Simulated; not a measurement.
# NbP2: element swaps in one structure, part 3 of 4

The structure type of NbP2 is kept and its elements are changed: Nb → Ta, P → Sb; Nb → Ta. Wanted are volume, gap and formation energy of each.

DFT PBEsol, scalar-relativistic, plane waves, PAW.

## 5. Full relaxation (TaSb2)

input.yaml reads:

```yaml
crystal:
  lattice:
    - [5.119218062, -1.8170707669, 0.0179410484]
    - [5.119218062, 1.8170707669, 0.0179410484]
    - [-4.214024276, 0.0, 7.128540166]
  atoms:
    - { symbol: Ta, position: [0.8492336662, 0.8492336662, 0.8112947769] }
    - { symbol: Ta, position: [0.1507663338, 0.1507663338, 0.1887052231] }
    - { symbol: Sb, position: [0.5950222343, 0.5950222343, 0.8864488248] }
    - { symbol: Sb, position: [0.4049777657, 0.4049777657, 0.1135511752] }
    - { symbol: Sb, position: [0.1477974796, 0.1477974796, 0.534310461] }
    - { symbol: Sb, position: [0.8522025204, 0.8522025204, 0.465689539] }
basis:
  ecutwfc: 420
kpoints:
  mp_grid: { grid: [10, 10, 6] }
hamiltonian:
  xc: pbesol
scf:
  occupations: { method: gaussian, width: 0.1 }
output:
  forces: true
  stress: true
  eigenvalues: true
relax:
  adjacent_minimum: "off"
  f_tol: 0.01
  max_steps: 60
  cell: { stress_tol: 0.1 }
```

Run with:

```
dft run input.yaml --threads 1 --pin off --max-ram 2560MiB --backend cpu --events-out ev --progress --plain --runs-dir out
```

What it wrote:

```text
Warning: RAYON_NUM_THREADS=1 ignored (pool sized by the plan → 1); use --threads N
Engine: dft, aarch64-unknown-linux-gnu
Pseudopotentials: kind: paw
Pseudopotential: Ta, paw, valence charge 13, recommended cutoff 420 eV (normal), Ta.paw
Pseudopotential: Sb, paw, valence charge 15, recommended cutoff 420 eV (normal), Sb.paw
Functional definition: PBEsol
  exchange = pbesol_x
  correlation = pbesol_c
Crystal: 6 atoms, lattice volume = 132.894 Å³
Basis set: ecut = 420 eV, 2581 PW (Γ), exchange–correlation on 80×80×120 points (8 copies of the dense FFT grid, shifted against one another)
Bands: 52, of which v1, the nominal top of the filled ones, is band 43 counted from 1 (42 counted from 0)
Symmetry: 4 space group operations
Space group: C2/m (ITA 12), of the structure as read, at distance tolerance 5.1e-5 Å
k-points: 172 of 600
Non-local potential: Ta, projectors of the file, l = 0: 3, l = 1: 2, l = 2: 2, l = 3: 1
Non-local potential: Sb, projectors of the file, l = 0: 2, l = 1: 2, l = 2: 2, l = 3: 2
PAW form: soft (Blöchl's): semilocal exchange-correlation on the pseudo side does not see the compensation charge
PAW frozen core: Ta, regenerated for the run's functional, and the local potential with it (the file was generated under x = pbe(κ = 0.804, μ = 0.2195149727645171), c = pbe(β = 0.06672455060314922))
PAW frozen core: Sb, regenerated for the run's functional, and the local potential with it (the file was generated under x = pbe(κ = 0.804, μ = 0.2195149727645171), c = pbe(β = 0.06672455060314922))
PAW one-centre angular grid: Ta, 590 points (default); XC on 64 Gauss nodes
PAW one-centre angular grid: Sb, 590 points (default); XC on 64 Gauss nodes
Initial density: superposition of atomic densities (neutral atoms: chi_scale 0, normalization atom), corrected by the library's trained network
Initial wavefunctions: pseudopotential atomic-orbital guess
Functional: x = pbesol(κ = 0.804, μ = 0.12345679012345678), c = pbesol(β = 0.046)
SCF iter   1: F=—  HF=-45246.555230 eV  |F-HF|=—  |Δ(HF+E_count)|=         —  Δρ=5.11e-3  dr2=2.36e-2  ethr=1.77e-3  ⟨swp⟩=6.9  Hψ=38707  notcnv=0
preconditioner: auto → Kerker (q_TF=auto, 2.537 Å⁻¹)  [metal: Δε(μ)=0.018 eV  Ē_g=7.206 eV  σ=0.100 eV  W_gap=0.10  n_scr=38 (ndim 8)  ℏωp=17.6 eV  f_vac=0.000  D(μ)=0.86/eV (n_scr^D=2)]
SCF iter   2: F=—  HF=-45246.552290 eV  |F-HF|=—  |Δ(HF+E_count)|=   2.94e-3  Δρ=2.80e-3  dr2=7.88e-3  ethr=2.74e-5  ⟨swp⟩=2.2  Hψ=17607  notcnv=0
SCF iter   3: F=—  HF=-45246.551445 eV  |F-HF|=—  |Δ(HF+E_count)|=   8.44e-4  Δρ=3.75e-4  dr2=2.87e-4  ethr=9.16e-6  ⟨swp⟩=2.7  Hψ=14288  notcnv=0
SCF iter   4: F=—  HF=-45246.551394 eV  |F-HF|=—  |Δ(HF+E_count)|=   5.17e-5  Δρ=9.28e-5  dr2=2.27e-5  ethr=3.34e-7  ⟨swp⟩=2.0  Hψ=10892  notcnv=0
SCF iter   5: F=—  HF=-45246.551470 eV  |F-HF|=—  |Δ(HF+E_count)|=   7.69e-5  Δρ=2.54e-5  dr2=2.16e-6  ethr=2.64e-8  ⟨swp⟩=2.0  Hψ=10899  notcnv=0
SCF iter   6: F=—  HF=-45246.551470 eV  |F-HF|=—  |Δ(HF+E_count)|=   3.56e-7  Δρ=9.99e-6  dr2=3.20e-7  ethr=2.52e-9  ⟨swp⟩=2.0  Hψ=12710  notcnv=0
SCF iter   7: F=-45246.551470 eV  HF=-45246.551470 eV  |F-HF|=1.58e-8  |Δ(HF+E_count)|=   6.98e-8  Δρ=2.74e-6  dr2=2.61e-8  ethr=1.16e-10  ⟨swp⟩=9.9  Hψ=35951  notcnv=0
SCF 1 converged in 7 iterations: F = -45246.551470 eV  dr2 = 2.61e-8
relax step   1: F+E_penalty+E_count = -45246.55146998 eV  Δ(F+E_penalty+E_count) = +0.000e0 eV  max|allowed force component| = 5.009e-2 eV/Å  Δτ_max = 0.0000 Å  P = -0.217 GPa  Ω = 132.894 Å³  (7 SCF iters, dr2 threshold 1.00e-7 eV, accepted)
Crystal: 6 atoms, lattice volume = 132.212 Å³
Basis set: ecut = 420 eV, 2561 PW (Γ), exchange–correlation on 80×80×120 points (8 copies of the dense FFT grid, shifted against one another)
Initial density: handed on by an earlier stage of this run
Initial wavefunctions: those handed on with the density
iter 1 solved again at ethr=1.37e-5 eV; its pass at ethr=3.10e-3 eV (dr2=1.18e-2 eV) is discarded
SCF iter   1: F=—  HF=-45246.551802 eV  |F-HF|=—  |Δ(HF+E_count)|=         —  Δρ=1.35e-3  dr2=1.25e-2  ethr=1.37e-5  ⟨swp⟩=3.0  Hψ=39255  notcnv=0
preconditioner: auto → Kerker (q_TF=auto, 2.540 Å⁻¹)  [metal: Δε(μ)=0.030 eV  Ē_g=7.217 eV  σ=0.100 eV  W_gap=0.17  n_scr=38 (ndim 8)  ℏωp=17.7 eV  f_vac=0.000  D(μ)=0.84/eV (n_scr^D=2)]
SCF iter   2: F=—  HF=-45246.550651 eV  |F-HF|=—  |Δ(HF+E_count)|=   1.15e-3  Δρ=8.08e-4  dr2=5.42e-3  ethr=1.37e-5  ⟨swp⟩=1.0  Hψ=8944  notcnv=0
SCF iter   3: F=—  HF=-45246.549761 eV  |F-HF|=—  |Δ(HF+E_count)|=   8.90e-4  Δρ=1.59e-4  dr2=1.90e-4  ethr=6.30e-6  ⟨swp⟩=2.0  Hψ=10342  notcnv=0
SCF iter   4: F=—  HF=-45246.549811 eV  |F-HF|=—  |Δ(HF+E_count)|=   4.95e-5  Δρ=6.24e-5  dr2=1.28e-5  ethr=2.21e-7  ⟨swp⟩=2.0  Hψ=10832  notcnv=0
SCF iter   5: F=—  HF=-45246.549808 eV  |F-HF|=—  |Δ(HF+E_count)|=   3.29e-6  Δρ=1.65e-5  dr2=9.07e-7  ethr=1.49e-8  ⟨swp⟩=2.0  Hψ=14963  notcnv=0
SCF iter   6: F=-45246.549807 eV  HF=-45246.549807 eV  |F-HF|=4.96e-8  |Δ(HF+E_count)|=   1.84e-7  Δρ=5.50e-6  dr2=8.93e-8  ethr=3.97e-10  ⟨swp⟩=7.1  Hψ=34043  notcnv=0
SCF 2 converged in 6 iterations: F = -45246.549807 eV  dr2 = 8.93e-8
relax step   2: F+E_penalty+E_count = -45246.54980735 eV  Δ(F+E_penalty+E_count) = +1.663e-3 eV  max|allowed force component| = 1.404e-1 eV/Å  Δτ_max = 0.0117 Å  P = +0.491 GPa  Ω = 132.212 Å³  energy of the carried Pulay correction = +2.190e-4 eV  (6 SCF iters, dr2 threshold 3.42e-7 eV, rejected (line search))
Crystal: 6 atoms, lattice volume = 132.690 Å³
Basis set: ecut = 420 eV, 2573 PW (Γ), exchange–correlation on 80×80×120 points (8 copies of the dense FFT grid, shifted against one another)
iter 1 solved again at ethr=7.20e-6 eV; its pass at ethr=3.10e-3 eV (dr2=6.19e-3 eV) is discarded
SCF iter   1: F=—  HF=-45246.552979 eV  |F-HF|=—  |Δ(HF+E_count)|=         —  Δρ=9.58e-4  dr2=6.50e-3  ethr=7.20e-6  ⟨swp⟩=2.9  Hψ=38575  notcnv=0
preconditioner: auto → Kerker (q_TF=auto, 2.538 Å⁻¹)  [metal: Δε(μ)=0.006 eV  Ē_g=7.207 eV  σ=0.100 eV  W_gap=0.04  n_scr=38 (ndim 8)  ℏωp=17.7 eV  f_vac=0.000  D(μ)=0.87/eV (n_scr^D=2)]
SCF iter   2: F=—  HF=-45246.552381 eV  |F-HF|=—  |Δ(HF+E_count)|=   5.98e-4  Δρ=5.83e-4  dr2=2.90e-3  ethr=7.20e-6  ⟨swp⟩=1.0  Hψ=8944  notcnv=0
SCF iter   3: F=—  HF=-45246.551913 eV  |F-HF|=—  |Δ(HF+E_count)|=   4.68e-4  Δρ=1.16e-4  dr2=8.46e-5  ethr=3.37e-6  ⟨swp⟩=2.0  Hψ=10408  notcnv=0
SCF iter   4: F=—  HF=-45246.551895 eV  |F-HF|=—  |Δ(HF+E_count)|=   1.77e-5  Δρ=3.90e-5  dr2=5.78e-6  ethr=9.84e-8  ⟨swp⟩=2.0  Hψ=10880  notcnv=0
SCF iter   5: F=—  HF=-45246.551976 eV  |F-HF|=—  |Δ(HF+E_count)|=   8.10e-5  Δρ=1.07e-5  dr2=4.51e-7  ethr=6.72e-9  ⟨swp⟩=2.2  Hψ=14659  notcnv=0
SCF iter   6: F=—  HF=-45246.551976 eV  |F-HF|=—  |Δ(HF+E_count)|=   8.62e-8  Δρ=3.48e-6  dr2=3.53e-8  ethr=5.25e-10  ⟨swp⟩=2.0  Hψ=10767  notcnv=0
SCF iter   7: F=—  HF=-45246.551976 eV  |F-HF|=—  |Δ(HF+E_count)|=   6.65e-9  Δρ=1.24e-6  dr2=2.89e-9  ethr=4.10e-11  ⟨swp⟩=2.0  Hψ=14953  notcnv=0
SCF iter   8: F=—  HF=-45246.551976 eV  |F-HF|=—  |Δ(HF+E_count)|=  6.98e-10  Δρ=3.95e-7  dr2=2.99e-10  ethr=3.35e-12  ⟨swp⟩=2.0  Hψ=14953  notcnv=0
SCF iter   9: F=-45246.551976 eV  HF=-45246.551976 eV  |F-HF|=1.46e-11  |Δ(HF+E_count)|=  4.37e-11  Δρ=1.04e-7  dr2=2.13e-11  ethr=1.00e-12  ⟨swp⟩=4.4  Hψ=27077  notcnv=0
the search or the solves at the SCF's close seem to have found levels that the self-consistency loop had missed (the run counts 1). By its estimate they hold under 1e-12 electrons; where the run keeps them, the occupations were computed again with them
SCF 3 converged in 9 iterations: F = -45246.551976 eV  dr2 = 2.13e-11
relax step   3: F+E_penalty+E_count = -45246.55197590 eV  Δ(F+E_penalty+E_count) = -5.059e-4 eV  max|allowed force component| = 2.832e-3 eV/Å  Δτ_max = 0.0031 Å  P = -0.004 GPa  Ω = 132.690 Å³  energy of the carried Pulay correction = +6.548e-5 eV  (9 SCF iters, accepted)
Initial wavefunctions: pseudopotential atomic-orbital guess (no wavefunctions were taken with the density)
iter 1 solved again at ethr=3.83e-8 eV; its pass at ethr=3.10e-3 eV (dr2=3.30e-5 eV) is discarded
SCF iter   1: F=—  HF=-45246.551830 eV  |F-HF|=—  |Δ(HF+E_count)|=         —  Δρ=2.49e-6  dr2=1.16e-9  ethr=3.83e-8  ⟨swp⟩=3.9  Hψ=62604  notcnv=0
eigensolver tolerance schedule: the retry pair's looser diagonalisation over-reported the residual by 28430.35 of it (diagonalisation noise at 0.54 of the residual, at the tolerance the schedule requests for it); recorded, not acted on — ethr = c·dr2/N_el stays at c = 1.0e-1
preconditioner: auto → Kerker (q_TF=auto, 2.538 Å⁻¹)  [metal: Δε(μ)=0.024 eV  Ē_g=7.202 eV  σ=0.100 eV  W_gap=0.13  n_scr=38 (ndim 8)  ℏωp=17.7 eV  f_vac=0.000  D(μ)=0.86/eV (n_scr^D=2)]
SCF iter   2: F=—  HF=-45246.551909 eV  |F-HF|=—  |Δ(HF+E_count)|=   7.89e-5  Δρ=1.31e-6  dr2=2.75e-10  ethr=1.35e-12  ⟨swp⟩=3.8  Hψ=22942  notcnv=0
iter 3 did not close the SCF: its close was put off for the readings that it lacked (scf_convergence_deferred on its scf_iter line)
SCF iter   3: F=-45246.551909 eV  HF=-45246.551909 eV  |F-HF|=7.28e-12  |Δ(HF+E_count)|=  4.00e-10  Δρ=1.77e-7  dr2=1.26e-11  ethr=1.00e-12  ⟨swp⟩=1.0  Hψ=8944  notcnv=0
iter 4 did not close the SCF: its close was put off for the readings that it lacked (scf_convergence_deferred on its scf_iter line)
SCF iter   4: F=-45246.551909 eV  HF=-45246.551909 eV  |F-HF|=0.00e0  |Δ(HF+E_count)|=  7.28e-12  Δρ=4.40e-8  dr2=2.92e-12  ethr=1.00e-12  ⟨swp⟩=1.0  Hψ=8944  notcnv=0
iter 5 did not close the SCF: its close was put off for the readings that it lacked (scf_convergence_deferred on its scf_iter line)
SCF iter   5: F=-45246.551909 eV  HF=-45246.551909 eV  |F-HF|=2.18e-11  |Δ(HF+E_count)|=  1.46e-11  Δρ=2.23e-8  dr2=1.04e-12  ethr=1.00e-12  ⟨swp⟩=1.0  Hψ=8944  notcnv=0
iter 6 did not close the SCF: its close was put off for the readings that it lacked (scf_convergence_deferred on its scf_iter line)
SCF iter   6: F=-45246.551909 eV  HF=-45246.551909 eV  |F-HF|=0.00e0  |Δ(HF+E_count)|=  2.18e-11  Δρ=4.79e-9  dr2=6.62e-14  ethr=1.00e-12  ⟨swp⟩=1.0  Hψ=8944  notcnv=0
SCF iter   7: F=-45246.551909 eV  HF=-45246.551909 eV  |F-HF|=7.28e-12  |Δ(HF+E_count)|=  1.46e-11  Δρ=1.20e-9  dr2=5.02e-15  ethr=1.00e-12  ⟨swp⟩=1.6  Hψ=19065  notcnv=0
SCF 4 converged in 7 iterations: F = -45246.551909 eV  dr2 = 5.02e-15
relax step   4: F+E_penalty+E_count = -45246.55190913 eV  Δ(F+E_penalty+E_count) = +6.677e-5 eV  max|allowed force component| = 2.835e-3 eV/Å  Δτ_max = 0.0000 Å  P = -0.004 GPa  Ω = 132.690 Å³  stress off target by 8.48e-3 GPa  SCF on the basis re-selected at this cell (its energy is not comparable with the rows above)  (7 SCF iters)
basis re-selected at this cell: Δ(F+E_penalty+E_count) = +6.677e-5 eV, ΔP = +0.000 GPa vs the last step (what re-selecting the basis moved, of the pressure what is left beyond the Pulay correction that the steps carried, after the strain that the cell walked since its last selection, with what the two solves' SCF thresholds leave and, on support functions, any second-order correction that the steps lacked; it is no measure of the basis error at this ecutwfc). This SCF's stress stands 8.48e-3 GPa from its target on what of the cell is left free (relax.cell.stress_tol is 1.00e-1 GPa) and its largest allowed force component is 2.83e-3 eV/Å (relax.f_tol is 1.00e-2 eV/Å): within both
SCF converged after 7 iterations
Free energy (F): -45246.551909 eV
Harris-Foulkes:  -45246.551909 eV  (|F-HF|=7.28e-12)
Internal energy: -45246.547588 eV  (E = F + TS)
E sigma→0 (E₀):  -45246.549748 eV
Entropy (-TS):   -0.004321 eV (-0.720 meV/atom)
Fermi energy:    14.718870 eV
--- Per-component energies (eV) ---
  E_band       = -717.123434
  E_kinetic    = 1571.205806
  E_local      = -6781.450990  (includes V_loc(G=0)·N_el)
  E_nonlocal   = 1497.061302
  E_hartree    = 3007.981057
  E_xc         = -987.975450
  E_vxc        = -799.849846  (∫ρ·V_xc dr)
  E_paw        = -34551.257710  (= ΣΔE_a)
  E_vpaw       = -2220.052095  (= ΣTr[D̂ρ^β])
  E_aug_tail   = 0.000277  (compensation charges beyond the density's cutoff)
  E_ewald      = -9003.866600
  E_core_change = 1.754721  (= ΣΔE_core)
  E_smearing   = -0.004321  (= −TS)
  E_closure    = 0.000000  (closes the sum)
  Σ components = -45246.551909   (vs F -45246.551909, Δ=0.00e0)
--- Forces (eV/Å), atoms counted from 1 ---
  atom   1  Ta     0.00133726    -0.00000000     0.00060136
  atom   2  Ta    -0.00133726     0.00000000    -0.00060136
  atom   3  Sb    -0.00003885    -0.00000000    -0.00283492
  atom   4  Sb     0.00003885     0.00000000     0.00283492
  atom   5  Sb     0.00000926    -0.00000000     0.00089459
  atom   6  Sb    -0.00000926     0.00000000    -0.00089459
  max |Σ_I F_I| component: 5.42e-19 eV/Å
--- Stress (GPa, compression-positive) ---
        0.003768      -0.000000       0.001558
       -0.000000      -0.008477      -0.000000
        0.001558      -0.000000      -0.007059
  P = ⅓ Tr σ = -0.0039 GPa (-0.039 kbar)
--- Band table (eV; the first three rows and the last of 172) ---
  k-point 0: bands = ["-53.3823", "-53.3725", "-19.9694", "-19.9433", "-19.9180", "-19.9169", "-19.8936", "-19.7619", "-14.3634", "-14.2825", "-14.2572", "-14.2298", "-14.1969", "-14.1678", "-14.1573", "-14.1524", "-14.1470", "-14.1025", "-14.0532", "-14.0441", "-14.0330", "-14.0211", "-14.0061", "-13.9988", "-13.9979", "-13.9956", "-13.9850", "-13.9502", "1.7695", "3.9161", "5.4720", "7.0267", "8.8109", "9.4601", "10.3753", "11.7892", "12.7766", "12.9140", "12.9669", "13.0818", "13.6784", "13.8223", "14.1579", "15.3530", "16.1400", "16.9227", "16.9945", "17.4886", "17.8404", "18.1645", "18.5774", "18.8709"]
  k-point 1: bands = ["-53.3823", "-53.3725", "-19.9692", "-19.9430", "-19.9182", "-19.9168", "-19.8937", "-19.7619", "-14.3634", "-14.2825", "-14.2571", "-14.2296", "-14.1969", "-14.1678", "-14.1573", "-14.1521", "-14.1470", "-14.1024", "-14.0536", "-14.0442", "-14.0330", "-14.0211", "-14.0060", "-13.9991", "-13.9980", "-13.9956", "-13.9849", "-13.9503", "1.8505", "3.6439", "5.6520", "7.0596", "8.9008", "9.5612", "10.3257", "11.9055", "12.4945", "12.7716", "13.0133", "13.1420", "13.5785", "13.8009", "14.0959", "15.4685", "16.2092", "16.5982", "16.9548", "17.5169", "17.7761", "18.1723", "18.6391", "19.1105"]
  k-point 2: bands = ["-53.3823", "-53.3725", "-19.9690", "-19.9426", "-19.9188", "-19.9165", "-19.8940", "-19.7620", "-14.3634", "-14.2825", "-14.2570", "-14.2294", "-14.1969", "-14.1678", "-14.1574", "-14.1513", "-14.1469", "-14.1022", "-14.0545", "-14.0445", "-14.0330", "-14.0211", "-14.0058", "-13.9997", "-13.9982", "-13.9955", "-13.9846", "-13.9504", "2.0768", "3.1391", "5.8893", "7.1182", "9.2077", "9.7749", "10.2430", "11.6631", "12.2636", "12.7262", "12.9419", "13.0971", "13.5556", "13.7865", "14.0638", "15.3305", "16.3733", "16.3823", "16.8262", "17.5599", "17.6575", "18.1198", "18.8335", "19.0256"]
  k-point 171: bands = ["-53.3823", "-53.3725", "-19.9702", "-19.9459", "-19.9196", "-19.9160", "-19.8930", "-19.7621", "-14.3948", "-14.3518", "-14.2477", "-14.1991", "-14.1746", "-14.1627", "-14.1478", "-14.1357", "-14.1207", "-14.1162", "-14.0604", "-14.0515", "-14.0274", "-14.0150", "-14.0068", "-14.0047", "-14.0038", "-13.9900", "-13.9703", "-13.9589", "3.1190", "3.4967", "4.9842", "5.0785", "8.4988", "8.9870", "12.2731", "12.8394", "12.8862", "13.0187", "13.1688", "13.5779", "14.1322", "14.1418", "14.7649", "15.0776", "15.6744", "16.2721", "16.3676", "17.4767", "17.7677", "17.8212", "18.6380", "19.0340"]
--- Relaxed structure (3 steps of the walk, 2 accepted, 1 SCFs on fresh bases) ---
  F+E_penalty+E_count = -45246.55190913 eV   max|allowed force component| = 2.835e-3 eV/Å   (the final SCF, on the basis selected at the relaxed cell)
  cell:  # Å, volume = 132.6896 Å³
    - [5.11327636593509, -1.8168053833494742, 0.014697874292613792]
    - [5.11327636593509, 1.8168053833494742, 0.014697874292613792]
    - [-4.213652877606197, -8.743308846598687e-22, 7.1295482008790705]
  atoms:
    - { symbol: Ta, position: [0.8493519469533168, 0.8493519469533168, 0.8117162371271865] }
    - { symbol: Ta, position: [0.15064805304668316, 0.15064805304668316, 0.18828376287281318] }
    - { symbol: Sb, position: [0.5948922418958311, 0.5948922418958311, 0.8864251601782013] }
    - { symbol: Sb, position: [0.4051077581041687, 0.4051077581041687, 0.11357483982179852] }
    - { symbol: Sb, position: [0.1479540896680152, 0.1479540896680152, 0.5344892308489667] }
    - { symbol: Sb, position: [0.8520459103319846, 0.8520459103319846, 0.46551076915103323] }
```

Wall time 4.9 min (1 thread of Arm Neoverse V2, shared host); peak memory 1 GiB.

Relaxation path:

```
step  energy from step 1 (eV/cell)  largest force component (eV/Å)  pressure (GPa)  volume (Å³)
   1                        0.0000                          0.0501           -0.22       132.89
   2                        0.0017                          0.1404            0.49       132.21
   3                       -0.0005                          0.0028            0.00       132.69
   4                       -0.0004                          0.0028            0.00       132.69
```

Step 1 is the start. Step 4 repeats the geometry before it on a plane-wave basis chosen anew for that cell, so its energy need not be comparable with the rows above. Step 2 was tried and not accepted.

Lengths and angles in the start's conventional setting:

|  | before | after | change |
| --- | --- | --- | --- |
| a (Å) | 10.238 | 10.227 | -0.1 % |
| b (Å) | 3.634 | 3.634 | 0.0 % |
| c (Å) | 8.281 | 8.282 | 0.0 % |
| β (°) | 120.39 | 120.42 | 0.0 % |
| volume (Å³/atom) | 22.15 | 22.11 | -0.2 % |
| shortest distance (Å) | 2.783 | 2.781 | -0.1 % |
| space group (0.01 Å) | C2/m | C2/m | same |

Forces and stress were held to the start's 4 operations: a distortion of lower symmetry was not tested.

## 6. The substitution Nb → Ta

The start of TaP2: fractional positions of relaxed NbP2, cell scaled by 1.011, a guess from tabulated radii.

## 7. A first look at the start (TaP2)

input.yaml reads:

```yaml
crystal:
  lattice:
    - [4.4556998662, -1.6373374001, 0.0091975983]
    - [4.4556998662, 1.6373374001, 0.0091975983]
    - [-3.6782282079, 0.0, 6.6211472928]
  atoms:
    - { symbol: Ta, position: [0.8407426317, 0.8407426317, 0.799948567] }
    - { symbol: Ta, position: [0.1592573683, 0.1592573683, 0.200051433] }
    - { symbol: P, position: [0.5972124218, 0.5972124218, 0.8986468139] }
    - { symbol: P, position: [0.4027875782, 0.4027875782, 0.1013531861] }
    - { symbol: P, position: [0.1343831097, 0.1343831097, 0.5259152985] }
    - { symbol: P, position: [0.8656168903, 0.8656168903, 0.4740847015] }
basis:
  ecutwfc: 420
kpoints:
  mp_grid: { grid: [6, 6, 4] }
hamiltonian:
  xc: pbesol
scf:
  occupations: { method: gaussian, width: 0.1 }
output:
  forces: true
  stress: true
  eigenvalues: true
```

Run with:

```
dft run input.yaml --threads 1 --pin off --max-ram 2560MiB --backend cpu --events-out ev --progress --plain --runs-dir out
```

What it wrote (excerpt; [...] marks lines left out):

```text
Warning: RAYON_NUM_THREADS=1 ignored (pool sized by the plan → 1); use --threads N
[...]
[... 2 set-up lines as earlier in the session ...]
Pseudopotential: P, paw, valence charge 5, recommended cutoff 420 eV (normal), P.paw
[... 1 set-up line as earlier in the session ...]
[...]
Crystal: 6 atoms, lattice volume = 96.720 Å³
[...]
  atom   3  P     -0.14418830    -0.00000000     0.10726086
  atom   4  P      0.14418830     0.00000000    -0.10726086
  atom   5  P      0.02702728    -0.00000000    -0.02681058
  atom   6  P     -0.02702728     0.00000000     0.02681058
[...]
--- Stress (GPa, compression-positive) ---
       -6.313810      -0.000000      -0.235055
       -0.000000      -4.697372      -0.000000
       -0.235055      -0.000000      -7.425200
  P = ⅓ Tr σ = -6.1455 GPa (-61.455 kbar)
--- Band table (eV; the first three rows and the last of 47) ---
[...]
```

Wall time 6.8 s (1 thread of Arm Neoverse V2, shared host); peak memory 0.4 GiB.

Read-out: pressure -6.1 GPa, largest force 0.18 eV/Å, gap on this mesh none (metal). By this gap the next run takes a mesh of 12×12×6.

(Continued in part 4 of 4.)
